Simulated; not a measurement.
# GeF− (quintet): wave-function methods side by side, aug-cc-pVDZ, part 2 of 2

Gaussian basis; aug-cc-pVDZ, core rule «outside noble gas», up to 15 orbitals frozen.

## (8) CCSDT(Q) on UHF

File in.yaml:

```yaml
crystal:
  periodic: [false, false, false]
  atoms:
    - {symbol: Ge, position_ang: [0.000000, 0.000000, 0.000000]}
    - {symbol: F, position_ang: [0.000000, 0.000000, 1.862700]}
basis:
  gaussian: {orbitals: aug-cc-pVDZ}
total_charge: -1
magnetization: {spin_polarized: true, initial_magnetization: 4}
correlation: {method: ccsdt_q, electrons: outside_noble_gas}
```

On the command line:

```bash
$ dft run in.yaml --threads 1 --pin off --events-out ev --progress --plain --max-ram 2393MiB
```

The log of the run, shortened:

```text
Functional definition: HF
  name "HF"
  cite "Fock, Z. Phys. 61, 126 (1930) doi:10.1007/BF01340294"
  parent pbe
[...]
1023 factors; integrals over basis functions are off by at most 1.5e-7 eV
[...]
mean field -59175.45979597 eV, -2174.6580369346 hartree, gradient 3.0e-6 eV, S^2 6.009295; 20 other end points of the search recorded, 0 dependent functions left out
determinant -59175.45979597 eV, -2174.6580369346 hartree, with singles and doubles -59182.71281487 eV, -2174.9245804629 hartree
determinant -59174.45089549 eV, -2174.6209605258 hartree, with singles and doubles -59181.64674294 eV, -2174.8854030420 hartree
determinant -59174.28053151 eV, -2174.6146997650 hartree, with singles and doubles -59181.28995329 eV, -2174.8722912642 hartree
determinant -59173.44499528 eV, -2174.5839943750 hartree, with singles and doubles -59180.07215197 eV, -2174.8275378912 hartree
[...]
determinant -59172.35486366 eV, -2174.5439327768 hartree, with singles and doubles -59178.82721476 eV, -2174.7817872928 hartree
determinant -59172.25590524 eV, -2174.5402961221 hartree, with singles and doubles -59178.53200852 eV, -2174.7709386632 hartree
determinant -59172.22406742 eV, -2174.5391261038 hartree, with singles and doubles -59178.49742604 eV, -2174.7696677806 hartree
15 core orbitals not correlated: weight in the atoms' cores, before any rotation towards them, 0.973 or more for the frozen orbitals, at most 0.026 for the correlated occupied ones
reference -59175.45979597 eV, -2174.6580369346 hartree; 8, 4 occupied and 36, 40 virtual orbitals, 1023 factors
second order -7.03437676 eV of doubles, -0.00000000 eV of singles
cycle   1  -6.94729606 eV  change    8.7e-2 eV  update   1.1e-1
[...]
cycle  22  -7.50225676 eV  change    1.1e-6 eV  update   1.2e-6
perturbative correction -0.01601320 eV, -0.0005884741 hartree
Total energy: -59182.97806592 eV, -2174.9343282593 hartree
```

Run time: 62 s. Hardware: 1 thread of Intel Xeon Platinum 8488C, shared host; peak memory 0.64 GiB.

From the report: ⟨S²⟩ of the determinant 6.009 (pure quintet: 6.00); correlation -7.5183 eV; T1 0.037; largest double amplitude 0.04.

## (9) CASSCF and MRCISD+Q, 12 electrons in 8 orbitals

File in.yaml:

```yaml
crystal:
  periodic: [false, false, false]
  atoms:
    - {symbol: Ge, position_ang: [0.000000, 0.000000, 0.000000]}
    - {symbol: F, position_ang: [0.000000, 0.000000, 1.862700]}
basis:
  gaussian: {orbitals: aug-cc-pVDZ}
total_charge: -1
magnetization: {spin_polarized: false, initial_magnetization: 4}
correlation: {method: fic_mrcisd_q, electrons: outside_noble_gas, active_space: {window: {electrons: 12, orbitals: 8}, shells: [{species: F, l: s, shell: 2}, {species: F, l: p, shell: 2}, {species: Ge, l: s, shell: 4}, {species: Ge, l: p, shell: 4}]}}
```

Same command.

The log of the run, shortened:

```text
Functional definition: HF
  name "HF"
  cite "Fock, Z. Phys. 61, 126 (1930) doi:10.1007/BF01340294"
  parent pbe
[...]
1023 factors; integrals over basis functions are off by at most 1.5e-7 eV
[...]
mean field -59175.36121108 eV, -2174.6544140069 hartree, gradient 4.5e-6 eV, S^2 6.000000; 18 other end points of the search recorded, 0 dependent functions left out
reference -59175.36121108 eV, -2174.6544140069 hartree; 23, 19 occupied and 36, 40 virtual orbitals, 1023 factors
state -59175.38647945 eV, -2174.6553426023 hartree
contracted CI cycle   1: correlation 0.00000000 eV, 0.0000000000 hartree, residual 3.09e1 eV
contracted CI cycle   2: correlation -6.60051589 eV, -0.2425644849 hartree, residual 4.16e0 eV
contracted CI cycle   3: correlation -6.79868044 eV, -0.2498468979 hartree, residual 1.11e0 eV
contracted CI cycle   4: correlation -6.81277515 eV, -0.2503648690 hartree, residual 2.64e-1 eV
contracted CI cycle   5: correlation -6.81363859 eV, -0.2503965996 hartree, residual 7.59e-2 eV
contracted CI cycle   6: correlation -6.81370265 eV, -0.2503989541 hartree, residual 1.89e-2 eV
contracted CI cycle   7: correlation -6.81370716 eV, -0.2503991196 hartree, residual 4.88e-3 eV
contracted CI cycle   8: correlation -6.81370749 eV, -0.2503991317 hartree, residual 1.30e-3 eV
contracted CI cycle   9: correlation -6.81370751 eV, -0.2503991326 hartree, residual 3.88e-4 eV
state -59175.38647945 eV, -2174.6553426023 hartree; corrected -59182.70443572 eV, -2174.9242725349 hartree
Total energy: -59182.70443572 eV, -2174.9242725349 hartree
Checks for a lower state left out: starts, orbital_swaps
```

Run time: 8.5 s. Hardware: 1 thread of Intel Xeon Platinum 8488C, shared host; peak memory 0.26 GiB.

From the report: 24 determinants; active occupations 2.00, 2.00, 2.00, 2.00, 1.00, 1.00, 1.00, 1.00.

## (10) CASSCF and NEVPT4(SD), 12 electrons in 8 orbitals

File in.yaml:

```yaml
crystal:
  periodic: [false, false, false]
  atoms:
    - {symbol: Ge, position_ang: [0.000000, 0.000000, 0.000000]}
    - {symbol: F, position_ang: [0.000000, 0.000000, 1.862700]}
basis:
  gaussian: {orbitals: aug-cc-pVDZ}
total_charge: -1
magnetization: {spin_polarized: false, initial_magnetization: 4}
correlation: {method: fic_nevpt4_sd, electrons: outside_noble_gas, active_space: {window: {electrons: 12, orbitals: 8}, shells: [{species: F, l: s, shell: 2}, {species: F, l: p, shell: 2}, {species: Ge, l: s, shell: 4}, {species: Ge, l: p, shell: 4}]}}
```

Same command.

The log of the run, shortened:

```text
Functional definition: HF
  name "HF"
  cite "Fock, Z. Phys. 61, 126 (1930) doi:10.1007/BF01340294"
  parent pbe
[...]
1023 factors; integrals over basis functions are off by at most 1.5e-7 eV
[...]
mean field -59175.36121108 eV, -2174.6544140069 hartree, gradient 4.5e-6 eV, S^2 6.000000; 18 other end points of the search recorded, 0 dependent functions left out
reference -59175.36121108 eV, -2174.6544140069 hartree; 23, 19 occupied and 36, 40 virtual orbitals, 1023 factors
state -59175.38647945 eV, -2174.6553426023 hartree
state -59175.38647945 eV, -2174.6553426023 hartree; corrected -59182.60390241 eV, -2174.9205780040 hartree
Total energy: -59182.60390241 eV, -2174.9205780040 hartree
Checks for a lower state left out: starts, orbital_swaps
```

Wall time 8.5 s (1 thread of Intel Xeon Platinum 8488C, shared host); peak memory 0.26 GiB.

From the report: 24 determinants; active occupations 2.00, 2.00, 2.00, 2.00, 1.00, 1.00, 1.00, 1.00.

## (11) CASSCF and NEVPT2, 12 electrons in 8 orbitals

File in.yaml:

```yaml
crystal:
  periodic: [false, false, false]
  atoms:
    - {symbol: Ge, position_ang: [0.000000, 0.000000, 0.000000]}
    - {symbol: F, position_ang: [0.000000, 0.000000, 1.862700]}
basis:
  gaussian: {orbitals: aug-cc-pVDZ}
total_charge: -1
magnetization: {spin_polarized: false, initial_magnetization: 4}
correlation: {method: sc_nevpt2, electrons: outside_noble_gas, active_space: {window: {electrons: 12, orbitals: 8}, shells: [{species: F, l: s, shell: 2}, {species: F, l: p, shell: 2}, {species: Ge, l: s, shell: 4}, {species: Ge, l: p, shell: 4}]}}
```

The command is unchanged.

The log of the run, shortened:

```text
Functional definition: HF
  name "HF"
  cite "Fock, Z. Phys. 61, 126 (1930) doi:10.1007/BF01340294"
  parent pbe
[...]
1023 factors; integrals over basis functions are off by at most 1.5e-7 eV
[...]
mean field -59175.36121108 eV, -2174.6544140069 hartree, gradient 4.5e-6 eV, S^2 6.000000; 18 other end points of the search recorded, 0 dependent functions left out
reference -59175.36121108 eV, -2174.6544140069 hartree; 23, 19 occupied and 36, 40 virtual orbitals, 1023 factors
state -59175.38647945 eV, -2174.6553426023 hartree
state -59175.38647945 eV, -2174.6553426023 hartree; corrected -59181.43516280 eV, -2174.8776276155 hartree
Total energy: -59181.43516280 eV, -2174.8776276155 hartree
Checks for a lower state left out: starts, orbital_swaps
```

Wall time 7.5 s (1 thread of Intel Xeon Platinum 8488C, shared host).

From the report: 24 determinants; active occupations 2.00, 2.00, 2.00, 2.00, 1.00, 1.00, 1.00, 1.00.

## (12) How many determinants matter

Natural occupations of the CASSCF valence state about the gap (report; correlated orbitals 4 to 8): 1.999, 1.001, 1.000, 1.000, 1.000. The count of effectively unpaired electrons, Σ n²(2 − n)², is 4.00; a single determinant of this spin has 4.

## (13) All levels against the top one

No level here is safe as a reference; RCCSDT(Q) serves as a yardstick only. Rows without a time come out of other runs: HF, MP2 and CCSD of CCSD(T), CCSDT of CCSDT(Q), CASSCF and MRCISD of the multireference runs.

Differences are taken before rounding.

| method | energy from the lowest RHF (meV) | from RCCSDT(Q) (meV) | time |
| --- | --- | --- | --- |
| RHF | 0.0 | +7587.7 |  |
| UHF | -98.6 | +7489.1 |  |
| RMP2 | -7123.0 | +464.6 |  |
| UMP2 | -7132.9 | +454.7 |  |
| RCCSD | -7328.5 | +259.2 |  |
| UCCSD | -7357.1 | +230.5 |  |
| RCCSD(T) | -7555.8 | +31.9 | 17 s |
| UCCSD(T) | -7577.6 | +10.1 | 22 s |
| BCCD(T) | -7560.3 | +27.3 | 16 s |
| RCCSDT | -7578.1 | +9.6 |  |
| UCCSDT | -7601.0 | -13.3 |  |
| RCCSDT(Q) | -7587.7 | 0 | 62 s |
| UCCSDT(Q) | -7617.0 | -29.3 | 62 s |
| CASSCF valence | -25.4 | +7562.3 |  |
| NEVPT2 valence | -6074.1 | +1513.6 | 7.5 s |
| NEVPT4(SD) valence | -7242.8 | +344.8 | 8.5 s |
| MRCISD valence | -6839.1 | +748.6 |  |
| MRCISD+Q valence | -7343.4 | +244.3 | 8.5 s |

Among the levels timed on like hardware and quicker than the yardstick, those that no quicker one beats, quickest first: NEVPT2 valence (7.5 s, +1513.6 meV); MRCISD+Q valence (8.5 s, +244.3 meV); BCCD(T) (16 s, +27.3 meV); UCCSD(T) (22 s, +10.1 meV).

Not comparable, so not listed: CISD (they don't share determinant, frozen orbitals or solution with the rows shown, or repeat one).

## (14) Outcome

The summary covers parts 1 to 2.

```
                         quantity        value
   RCCSDT(Q) below the RHF energy   -7.5877 eV
              RMP2 from RCCSDT(Q)   +464.6 meV
              UMP2 from RCCSDT(Q)   +454.7 meV
             RCCSD from RCCSDT(Q)   +259.2 meV
          RCCSD(T) from RCCSDT(Q)    +31.9 meV
          UCCSD(T) from RCCSDT(Q)    +10.1 meV
         UCCSDT(Q) from RCCSDT(Q)    -29.3 meV
    NEVPT2 valence from RCCSDT(Q)  +1513.6 meV
NEVPT4(SD) valence from RCCSDT(Q)   +344.8 meV
  MRCISD+Q valence from RCCSDT(Q)   +244.3 meV
                    T1 diagnostic        0.039
   effectively unpaired electrons         4.00
```

**Reading.** RCCSD(T) lands +31.9 meV from the yardstick (0.4 % of the correlation energy). CCSD(T) misses by +31.9 meV on the restricted determinant and by +10.1 meV on the unrestricted one; the two need not hold the same state or core. One determinant dominates. The highest orbital lies above zero: the basis alone holds the extra electron.
